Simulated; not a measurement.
**HfB: what changed settings do**

The task: vary one input for HfB at random, run each variation, and where one fails, undo its changes one group at a time.

Program: an electronic-structure code. Level of theory: DFT PBE, scalar-relativistic, plane waves, PAW for the reference; the trials change it, as their inputs show. These are calculated values, not measurements.

14 further runs of the same task are left out: 1 for a known fault of the program, 1 for a broken database entry, 4 that didn't finish, 8 set aside as unsound or not needed.

## 1. Starting point

Symmetry: Fm-3m, No. 225, cubic system. The conventional cell has a = 4.620 Å, b = 4.620 Å, c = 4.620 Å, α = 90.00°, β = 90.00°, γ = 90.00°. Hf (site symmetry m-3m) is surrounded by 6 B at 2.31 Å. B (site symmetry m-3m) has 6 Hf at 2.31 Å as nearest neighbours.

Structure file:

```xyz
2
Lattice="0.0000 2.3100 2.3100 2.3100 0.0000 2.3100 2.3100 2.3100 0.0000" Properties=species:S:1:pos:R:3 pbc="T T T"
Hf    2.3100    2.3100    2.3100
B     0.0000    0.0000    0.0000
```

The structure comes from the Crystallography Open Database; it is used as listed.

## 2. The reference input

Input file input.yaml:

```yaml
crystal:
  lattice:
    - [0.0, 2.31, 2.31]
    - [2.31, 0.0, 2.31]
    - [2.31, 2.31, 0.0]
  atoms:
    - { symbol: Hf, position: [0.5, 0.5, 0.5] }
    - { symbol: B, position: [0.0, 0.0, 0.0] }
basis:
  ecutwfc: 420
kpoints:
  mp_grid: { grid: [8, 8, 8] }
hamiltonian:
  xc: pbe
scf:
  occupations: { method: gaussian, width: 0.1 }
output:
  forces: true
  stress: true
  eigenvalues: true
```

It was run beforehand and gave: -7938.8995 eV/atom at zero smearing, pressure 29.86 GPa, largest force 0.000 eV/Å, no gap on the mesh, in 7 SCF cycles and 1.1 s.

The inputs are trials, many of them unsound on purpose. Their numbers show the effect of the settings and aren't properties of the material. Energies are extrapolated to zero smearing. Many trials also carry a cap on SCF cycles, which stays when other changes are undone.

## 3. Trial 1

Input file input.yaml:

```yaml
crystal:
  lattice:
    - [0.0, 2.2827293233, 2.2827293233]
    - [2.2827293233, 0.0, 2.2827293233]
    - [2.2827293233, 2.2827293233, 0.0]
  atoms:
    - { symbol: Hf, position: [0.5, 0.5, 0.5] }
    - { symbol: B, position: [0.0, 0.0, 0.0] }
basis:
  ecutwfc: 420
kpoints:
  mp_grid: { grid: [6, 6, 6], shift: [0.97, 0.74, 0.15] }
hamiltonian:
  xc: pbe
scf:
  occupations: { method: methfessel_paxton, width: 0.48 }
output:
  forces: true
  stress: true
  eigenvalues: true
relax:
  adjacent_minimum: "off"
  f_tol: 0.09
  max_steps: 30
  cell: { p_target: -3 }
```

Launch:

```bash
> dft run input.yaml --threads 1 --pin off --max-ram 1331MiB --backend cpu --events-out ev --progress --plain --runs-dir out
```

Log:

```text
Warning: crystal.symmetry: narrowed to the stabiliser of the k-point mesh — unitary ops 48 → 2; excluded 46 operations that carry the 6×6×6 mesh (shift [0.97, 0.74, 0.15]) neither onto itself nor onto its reverse (the run samples exactly the mesh kpoints.mp_grid names, as under crystal.symmetry.detect: false, and its converged state has the mesh's symmetry, not the crystal's; ε∞, the Born charges and the force constants of a linear response (`dielectric:` by the response, `phonons.method: dfpt`) are averaged over those of the crystal's operations that the state keeps within a tolerance, where `mesh_tensors`, `unaveraged_element` or `gamma_mean_max_change_ev_ang2` stands beside them; a row that `dielectric.field_direction` solves alone is averaged likewise, with nothing beside)
Warning: RAYON_NUM_THREADS=1 ignored (pool sized by the plan → 1); use --threads N
The last accepted step is kept in <dir> (removed where the run ends without a failure and the disk answers)
Engine: dft, x86_64-unknown-linux-gnu
Pseudopotentials: kind: paw
Pseudopotential: Hf, paw, valence charge 26, recommended cutoff 420 eV (normal), Hf.paw
Pseudopotential: B, paw, valence charge 3, recommended cutoff 420 eV (normal), B.paw
Functional definition: PBE
  parameter kappa = 0.804
  parameter beta = 0.06672455060314922
  exchange = pbe_x(kappa = kappa, mu = beta*pi^2/3)
  correlation = pbe_c(beta = beta)
Crystal: 2 atoms, lattice volume = 23.790 Å³
Basis set: ecut = 420 eV, 459 PW (Γ), exchange–correlation on 48×48×48 points (8 copies of the dense FFT grid, shifted against one another)
Bands: 19, of which v1, the nominal top of the filled ones, is band 15 counted from 1 (14 counted from 0)
Symmetry: 2 space group operations
k-points: 216
Non-local potential: Hf, projectors of the file, l = 0: 3, l = 1: 2, l = 2: 2, l = 3: 3
Non-local potential: B, projectors of the file, l = 0: 2, l = 1: 2, l = 2: 1
PAW form: soft (Blöchl's): semilocal exchange-correlation on the pseudo side does not see the compensation charge
PAW one-centre angular grid: Hf, 590 points (default); XC on 64 Gauss nodes
PAW one-centre angular grid: B, 110 points (default); XC on 64 Gauss nodes
Initial density: superposition of atomic densities (neutral atoms: chi_scale 0, normalization atom), corrected by the library's trained network
Initial wavefunctions: pseudopotential atomic-orbital guess
Functional: x = pbe(κ = 0.804, μ = 0.2195149727645171), c = pbe(β = 0.06672455060314922)
SCF iter   1: F=—  HF=-15877.619517 eV  |F-HF|=—  |Δ(HF+E_count)|=         —  Δρ=4.01e-3  dr2=2.53e-3  ethr=1.77e-3  ⟨swp⟩=4.4  Hψ=16219  notcnv=0
preconditioner: auto → Kerker (q_TF=auto, 2.820 Å⁻¹)  [metal: Δε(μ)=0.006 eV  Ē_g=18.208 eV  σ=0.480 eV  W_gap=0.01  n_scr=14 (ndim 8)  ℏωp=39.6 eV  f_vac=0.000  D(μ)=0.89/eV (n_scr^D=8)]
SCF iter   2: F=—  HF=-15877.619138 eV  |F-HF|=—  |Δ(HF+E_count)|=   3.80e-4  S|Δr|=    0.00e0  Δρ=2.48e-3  dr2=1.01e-3  ethr=8.71e-6  ⟨swp⟩=1.9  Hψ=6559  notcnv=0
SCF iter   3: F=—  HF=-15877.619024 eV  |F-HF|=—  |Δ(HF+E_count)|=   1.14e-4  S|Δr|=    0.00e0  Δρ=3.90e-4  dr2=2.51e-5  ethr=3.49e-6  ⟨swp⟩=2.9  Hψ=7056  notcnv=0
SCF iter   4: F=—  HF=-15877.619002 eV  |F-HF|=—  |Δ(HF+E_count)|=   2.14e-5  S|Δr|=    0.00e0  Δρ=2.31e-4  dr2=1.12e-5  ethr=8.67e-8  ⟨swp⟩=2.1  Hψ=7363  notcnv=0
SCF iter   5: F=—  HF=-15877.619001 eV  |F-HF|=—  |Δ(HF+E_count)|=   8.64e-7  S|Δr|=    0.00e0  Δρ=7.07e-5  dr2=7.92e-7  ethr=3.85e-8  ⟨swp⟩=2.3  Hψ=6931  notcnv=0
SCF iter   6: F=—  HF=-15877.619002 eV  |F-HF|=—  |Δ(HF+E_count)|=   1.42e-7  S|Δr|=    0.00e0  Δρ=1.94e-5  dr2=4.41e-8  ethr=3.45e-10  ⟨swp⟩=4.1  Hψ=20420  notcnv=0
SCF iter   7: F=-15877.619002 eV  HF=-15877.619002 eV  |F-HF|=5.64e-10  |Δ(HF+E_count)|=   2.46e-8  S|Δr|=    0.00e0  Δρ=2.27e-6  dr2=5.64e-10  ethr=1.52e-10  ⟨swp⟩=5.1  Hψ=15925  notcnv=0
SCF 1 converged in 7 iterations: F = -15877.619002 eV  dr2 = 5.64e-10
relax step   1: F+E_penalty+E_count = -15877.61900156 eV  Δ(F+E_penalty+E_count) = +0.000e0 eV  max|allowed force component| = 0.000e0 eV/Å  Δτ_max = 0.0000 Å  P = +40.169 GPa  Ω = 23.790 Å³  (7 SCF iters, dr2 threshold 1.00e-7 eV, accepted)
Crystal: 2 atoms, lattice volume = 27.362 Å³
Basis set: ecut = 420 eV, 531 PW (Γ), exchange–correlation on 48×48×48 points (8 copies of the dense FFT grid, shifted against one another)
Initial density: handed on by an earlier stage of this run
Initial wavefunctions: those handed on with the density
iter 1 solved again at ethr=2.23e-4 eV; its pass at ethr=3.10e-3 eV (dr2=6.48e-2 eV) is discarded
SCF iter   1: F=—  HF=-15878.106145 eV  |F-HF|=—  |Δ(HF+E_count)|=         —  Δρ=1.32e-2  dr2=6.67e-2  ethr=2.23e-4  ⟨swp⟩=1.8  Hψ=24771  notcnv=0
preconditioner: auto → Kerker (q_TF=auto, 2.755 Å⁻¹)  [metal: Δε(μ)=0.048 eV  Ē_g=18.016 eV  σ=0.480 eV  W_gap=0.08  n_scr=14 (ndim 8)  ℏωp=36.9 eV  f_vac=0.000  D(μ)=1.07/eV (n_scr^D=14)]
SCF iter   2: F=—  HF=-15878.089399 eV  |F-HF|=—  |Δ(HF+E_count)|=   1.67e-2  S|Δr|=    0.00e0  Δρ=6.05e-3  dr2=1.41e-2  ethr=2.23e-4  ⟨swp⟩=3.0  Hψ=7359  notcnv=0
SCF iter   3: F=—  HF=-15878.086240 eV  |F-HF|=—  |Δ(HF+E_count)|=   3.16e-3  S|Δr|=    0.00e0  Δρ=1.77e-3  dr2=9.98e-4  ethr=4.87e-5  ⟨swp⟩=2.0  Hψ=6434  notcnv=0
SCF iter   4: F=—  HF=-15878.085503 eV  |F-HF|=—  |Δ(HF+E_count)|=   7.38e-4  S|Δr|=    0.00e0  Δρ=8.88e-4  dr2=2.03e-4  ethr=3.44e-6  ⟨swp⟩=2.0  Hψ=7320  notcnv=0
SCF iter   5: F=—  HF=-15878.085469 eV  |F-HF|=—  |Δ(HF+E_count)|=   3.39e-5  S|Δr|=    0.00e0  Δρ=1.69e-4  dr2=9.97e-6  ethr=7.01e-7  ⟨swp⟩=2.0  Hψ=6984  notcnv=0
SCF iter   6: F=—  HF=-15878.085482 eV  |F-HF|=—  |Δ(HF+E_count)|=   1.35e-5  S|Δr|=    0.00e0  Δρ=6.42e-5  dr2=1.06e-6  ethr=3.44e-8  ⟨swp⟩=2.0  Hψ=7275  notcnv=0
SCF iter   7: F=-15878.085482 eV  HF=-15878.085482 eV  |F-HF|=1.68e-8  |Δ(HF+E_count)|=   1.18e-7  S|Δr|=    0.00e0  Δρ=1.54e-5  dr2=6.53e-8  ethr=6.90e-10  ⟨swp⟩=6.1  Hψ=21423  notcnv=0
SCF 2 converged in 7 iterations: F = -15878.085482 eV  dr2 = 6.53e-8
relax step   2: F+E_penalty+E_count = -15878.08548227 eV  Δ(F+E_penalty+E_count) = -4.665e-1 eV  max|allowed force component| = 0.000e0 eV/Å  Δτ_max = 0.0000 Å  P = +5.522 GPa  Ω = 27.362 Å³  energy of the carried Pulay correction = -3.166e-3 eV  (7 SCF iters, dr2 threshold 2.00e-7 eV, accepted)
Crystal: 2 atoms, lattice volume = 28.408 Å³
Basis set: ecut = 420 eV, 537 PW (Γ), exchange–correlation on 48×48×48 points (8 copies of the dense FFT grid, shifted against one another)
iter 1 solved again at ethr=1.42e-5 eV; its pass at ethr=3.10e-3 eV (dr2=4.12e-3 eV) is discarded
SCF iter   1: F=—  HF=-15878.099472 eV  |F-HF|=—  |Δ(HF+E_count)|=         —  Δρ=3.24e-3  dr2=4.17e-3  ethr=1.42e-5  ⟨swp⟩=2.0  Hψ=24745  notcnv=0
preconditioner: auto → Kerker (q_TF=auto, 2.738 Å⁻¹)  [metal: Δε(μ)=0.011 eV  Ē_g=17.793 eV  σ=0.480 eV  W_gap=0.02  n_scr=14 (ndim 8)  ℏωp=36.2 eV  f_vac=0.000  D(μ)=1.14/eV (n_scr^D=14)]
SCF iter   2: F=—  HF=-15878.098460 eV  |F-HF|=—  |Δ(HF+E_count)|=   1.01e-3  S|Δr|=    0.00e0  Δρ=1.49e-3  dr2=8.82e-4  ethr=1.42e-5  ⟨swp⟩=2.2  Hψ=5231  notcnv=0
SCF iter   3: F=—  HF=-15878.098280 eV  |F-HF|=—  |Δ(HF+E_count)|=   1.80e-4  S|Δr|=    0.00e0  Δρ=4.41e-4  dr2=5.96e-5  ethr=3.04e-6  ⟨swp⟩=2.0  Hψ=6704  notcnv=0
SCF iter   4: F=—  HF=-15878.098205 eV  |F-HF|=—  |Δ(HF+E_count)|=   7.52e-5  S|Δr|=    0.00e0  Δρ=2.28e-4  dr2=1.50e-5  ethr=2.05e-7  ⟨swp⟩=2.0  Hψ=7326  notcnv=0
SCF iter   5: F=—  HF=-15878.098209 eV  |F-HF|=—  |Δ(HF+E_count)|=   4.85e-6  S|Δr|=    0.00e0  Δρ=4.96e-5  dr2=8.22e-7  ethr=5.19e-8  ⟨swp⟩=2.0  Hψ=7128  notcnv=0
SCF iter   6: F=—  HF=-15878.098209 eV  |F-HF|=—  |Δ(HF+E_count)|=   4.97e-7  S|Δr|=    0.00e0  Δρ=2.25e-5  dr2=1.77e-7  ethr=6.90e-10  ⟨swp⟩=7.0  Hψ=22084  notcnv=0
SCF iter   7: F=-15878.098209 eV  HF=-15878.098209 eV  |F-HF|=5.00e-8  |Δ(HF+E_count)|=   8.96e-8  S|Δr|=    0.00e0  Δρ=5.47e-6  dr2=8.09e-9  ethr=6.10e-10  ⟨swp⟩=5.1  Hψ=15924  notcnv=0
SCF 3 converged in 7 iterations: F = -15878.098209 eV  dr2 = 8.09e-9
relax step   3: F+E_penalty+E_count = -15878.09820878 eV  Δ(F+E_penalty+E_count) = -1.273e-2 eV  max|allowed force component| = 0.000e0 eV/Å  Δτ_max = 0.0000 Å  P = -1.211 GPa  Ω = 28.408 Å³  energy of the carried Pulay correction = -4.012e-3 eV  (7 SCF iters, dr2 threshold 2.00e-7 eV, accepted)
[... 10 lines left out ...]
relax step   4: F+E_penalty+E_count = -15878.09419048 eV  Δ(F+E_penalty+E_count) = +4.018e-3 eV  max|allowed force component| = 0.000e0 eV/Å  Δτ_max = 0.0000 Å  P = -2.897 GPa  Ω = 28.702 Å³  energy of the carried Pulay correction = -4.243e-3 eV  (6 SCF iters, dr2 threshold 2.00e-7 eV, accepted)
[... 7 lines left out ...]
relax step   5: F+E_penalty+E_count = -15878.09393121 eV  Δ(F+E_penalty+E_count) = +2.593e-4 eV  max|allowed force component| = 0.000e0 eV/Å  Δτ_max = 0.0000 Å  P = -2.976 GPa  Ω = 28.716 Å³  energy of the carried Pulay correction = -4.254e-3 eV  (3 SCF iters, dr2 threshold 6.81e-8 eV, accepted)
[... 11 lines left out ...]
relax step   6: F+E_penalty+E_count = -15878.10048159 eV  Δ(F+E_penalty+E_count) = -6.550e-3 eV  max|allowed force component| = 0.000e0 eV/Å  Δτ_max = 0.0000 Å  P = -2.791 GPa  Ω = 28.716 Å³  stress off target by 2.43e-1 GPa  SCF on the basis re-selected at this cell (its energy is not comparable with the rows above)  (7 SCF iters)
[... 9 lines left out ...]
relax step   7: F+E_penalty+E_count = -15878.09977041 eV  Δ(F+E_penalty+E_count) = +7.112e-4 eV  max|allowed force component| = 0.000e0 eV/Å  Δτ_max = 0.0000 Å  P = -3.002 GPa  Ω = 28.754 Å³  energy of the carried Pulay correction = -2.243e-5 eV  (4 SCF iters, dr2 threshold 1.48e-7 eV, accepted)
iter 1 solved again at ethr=6.74e-9 eV; its pass at ethr=3.10e-3 eV (dr2=1.96e-6 eV) is discarded
SCF iter   1: F=—  HF=-15878.099786 eV  |F-HF|=—  |Δ(HF+E_count)|=         —  Δρ=8.95e-6  dr2=2.11e-8  ethr=6.74e-9  ⟨swp⟩=3.3  Hψ=28942  notcnv=0
preconditioner: auto → Kerker (q_TF=auto, 2.732 Å⁻¹)  [metal: Δε(μ)=0.011 eV  Ē_g=17.729 eV  σ=0.480 eV  W_gap=0.02  n_scr=14 (ndim 8)  ℏωp=36.0 eV  f_vac=0.000  D(μ)=1.16/eV (n_scr^D=14)]
SCF iter   2: F=—  HF=-15878.099794 eV  |F-HF|=—  |Δ(HF+E_count)|=   7.55e-6  S|Δr|=    0.00e0  Δρ=6.07e-6  dr2=1.06e-8  ethr=7.27e-11  ⟨swp⟩=1.7  Hψ=4661  notcnv=0
SCF iter   3: F=—  HF=-15878.099794 eV  |F-HF|=—  |Δ(HF+E_count)|=   2.05e-9  S|Δr|=    0.00e0  Δρ=9.55e-7  dr2=3.13e-10  ethr=3.66e-11  ⟨swp⟩=2.0  Hψ=4790  notcnv=0
SCF iter   4: F=—  HF=-15878.099794 eV  |F-HF|=—  |Δ(HF+E_count)|=  2.66e-10  S|Δr|=    0.00e0  Δρ=8.87e-7  dr2=1.44e-10  ethr=1.08e-12  ⟨swp⟩=2.0  Hψ=7263  notcnv=0
SCF iter   5: F=—  HF=-15878.099794 eV  |F-HF|=—  |Δ(HF+E_count)|=  1.24e-10  S|Δr|=    0.00e0  Δρ=2.65e-7  dr2=1.61e-11  ethr=1.00e-12  ⟨swp⟩=4.1  Hψ=21217  notcnv=0
SCF iter   6: F=-15878.099794 eV  HF=-15878.099794 eV  |F-HF|=9.09e-12  |Δ(HF+E_count)|=  5.46e-12  S|Δr|=    0.00e0  Δρ=7.49e-8  dr2=1.58e-12  ethr=1.00e-12  ⟨swp⟩=5.2  Hψ=17200  notcnv=0
SCF 8 converged in 6 iterations: F = -15878.099794 eV  dr2 = 1.58e-12
relax step   8: F+E_penalty+E_count = -15878.09979398 eV  Δ(F+E_penalty+E_count) = -2.357e-5 eV  max|allowed force component| = 0.000e0 eV/Å  Δτ_max = 0.0000 Å  P = -3.001 GPa  Ω = 28.754 Å³  stress off target by 9.90e-3 GPa  SCF on the basis re-selected at this cell (its energy is not comparable with the rows above)  (6 SCF iters)
basis re-selected at this cell: Δ(F+E_penalty+E_count) = -2.357e-5 eV, ΔP = +0.000 GPa vs the last step (what re-selecting the basis moved, of the pressure what is left beyond the Pulay correction that the steps carried, after the strain that the cell walked since its last selection, with what the two solves' SCF thresholds leave and, on support functions, any second-order correction that the steps lacked; it is no measure of the basis error at this ecutwfc). This SCF's stress stands 9.90e-3 GPa from its target on what of the cell is left free (relax.cell.stress_tol is 5.00e-2 GPa) and its largest allowed force component is 0.00e0 eV/Å (relax.f_tol is 9.00e-2 eV/Å): within both
SCF converged after 6 iterations
Stability not checked: this state was not tested for a lower state beside it, because cold or Methfessel-Paxton smearing, or corrected tetrahedra, fill the levels in a way that the test cannot read (fill_not_monotonic; see scf.lower_state_search)
Free energy (F): -15878.099794 eV
Harris-Foulkes:  -15878.099794 eV  (|F-HF|=9.09e-12)
Internal energy: -15878.111820 eV  (E = F + TS)
E sigma→0 (E₀):  -15878.102801 eV
Entropy (-TS):   0.012026 eV (6.013 meV/atom)
Fermi energy:    16.657275 eV
Step filling:    the computed levels leave a gap of 0.0093 eV = 0.0 smearing widths at the electron count; against every level under it full and every level over it empty, smearing changes F+E_penalty+E_count by +2.878 meV and its σ→0 estimate by -0.129 meV
--- Per-component energies (eV) ---
  E_band       = 19.002387
  E_kinetic    = 468.057133
  E_local      = -5417.364072  (includes V_loc(G=0)·N_el)
  E_nonlocal   = -1231.401759
  E_hartree    = 2541.282528
  E_xc         = -331.318181
  E_vxc        = -303.272794  (∫ρ·V_xc dr)
  E_paw        = -7006.090911  (= ΣΔE_a)
  E_vpaw       = 1420.418835  (= ΣTr[D̂ρ^β])
  E_aug_tail   = -0.000003  (compensation charges beyond the density's cutoff)
  E_ewald      = -4901.276555
  E_smearing   = 0.012026  (= −TS)
  E_closure    = 0.000000  (closes the sum)
  Σ components = -15878.099794   (vs F -15878.099794, Δ=0.00e0)
--- Forces (eV/Å), atoms counted from 1 ---
  atom   1  Hf     0.00000000     0.00000000     0.00000000
  atom   2  B      0.00000000     0.00000000     0.00000000
  max |Σ_I F_I| component: 0.00e0 eV/Å
--- Stress (GPa, compression-positive) ---
       -2.997756       0.000410      -0.001326
        0.000410      -3.002521       0.006421
       -0.001326       0.006421      -3.004077
  P = ⅓ Tr σ = -3.0015 GPa (-30.015 kbar)
--- Band table (eV; the first three rows and the last of 216) ---
  k-point 0: bands = ["-43.9349", "-12.5372", "-12.4825", "-12.4783", "6.0646", "6.0714", "6.0774", "6.0795", "6.1123", "6.1139", "6.1161", "8.1414", "17.0209", "17.7434", "18.0842", "18.5043", "20.3706", "21.3784", "21.6141"]
  k-point 1: bands = ["-43.9342", "-12.5636", "-12.4849", "-12.4666", "6.0643", "6.0700", "6.0786", "6.0826", "6.1092", "6.1123", "6.1189", "8.2455", "16.9199", "17.4169", "17.6645", "19.1334", "19.9714", "21.0564", "22.6437"]
  k-point 2: bands = ["-43.9256", "-12.6918", "-12.5504", "-12.4813", "6.0676", "6.0763", "6.0891", "6.0934", "6.0959", "6.1045", "6.1164", "9.4840", "15.1742", "16.2012", "16.4088", "19.7989", "21.4330", "22.1318", "23.7068"]
  k-point 215: bands = ["-43.9361", "-12.5237", "-12.4803", "-12.4636", "6.0628", "6.0702", "6.0754", "6.0791", "6.1128", "6.1150", "6.1192", "7.9959", "17.4796", "17.8842", "18.0071", "19.0287", "19.6861", "20.8192", "22.1466"]
--- Relaxed structure (6 steps of the walk, 6 accepted, 2 SCFs on fresh bases) ---
  F+E_penalty+E_count = -15878.09979398 eV   max|allowed force component| = 0.000e0 eV/Å   (the final SCF, on the basis selected at the relaxed cell)
  cell:  # Å, volume = 28.7544 Å³
    - [-9.912587156450572e-6, 2.4401948232970985, 2.440985641833382]
    - [2.427476977283559, 0.010896394164248317, 2.4300793350819774]
    - [2.43278765913162, 2.434599198393755, 0.00558571231618693]
  atoms:
    - { symbol: Hf, position: [0.49999999999999994, 0.5, 0.5000000000000001] }
    - { symbol: B, position: [0.0, 0.0, 0.0] }
```

It took 39 s on 1 thread of an x86-64 CPU, shared host; peak memory 0.46 GiB.

Step by step:

```
step  E - E(step 1) (eV/cell)  largest force component (eV/Å)  pressure (GPa)  volume (Å³)
   1                   0.0000                          0.0000           40.17        23.79
   2                  -0.4665                          0.0000            5.52        27.36
   3                  -0.4792                          0.0000           -1.21        28.41
   4                  -0.4752                          0.0000           -2.90        28.70
   5                  -0.4749                          0.0000           -2.98        28.72
   6                  -0.4815                          0.0000           -2.79        28.72
   7                  -0.4808                          0.0000           -3.00        28.75
   8                  -0.4808                          0.0000           -3.00        28.75
```

Step 1 is the start. Steps 6, 8 each repeat the geometry before them on a plane-wave basis chosen anew, so the energy can jump there without any move.

Lengths and angles in the start's conventional setting:

«Before» is this run's own start.

|  | before | after | change |
| --- | --- | --- | --- |
| a (Å) | 4.565 | 4.860 | +6.5 % |
| b (Å) | 4.565 | 4.864 | +6.5 % |
| c (Å) | 4.565 | 4.866 | +6.6 % |
| α (°) | 90.00 | 89.61 | -0.4 % |
| β (°) | 90.00 | 90.13 | +0.1 % |
| γ (°) | 90.00 | 89.88 | -0.1 % |
| volume (Å³/atom) | 11.89 | 14.38 | +20.9 % |
| shortest distance (Å) | 2.283 | 2.430 | +6.5 % |
| space group (0.01 Å) | Fm-3m | R-3m | changed |

The relaxation ends after 8 steps and 47 SCF iterations, 241 meV per atom under its start, at 14.38 Å³/atom: energy 152 meV per atom below the reference, pressure -3.00 GPa, no gap on the mesh. It warns that the mesh lowers the symmetry.

[end of part 1 of 2]
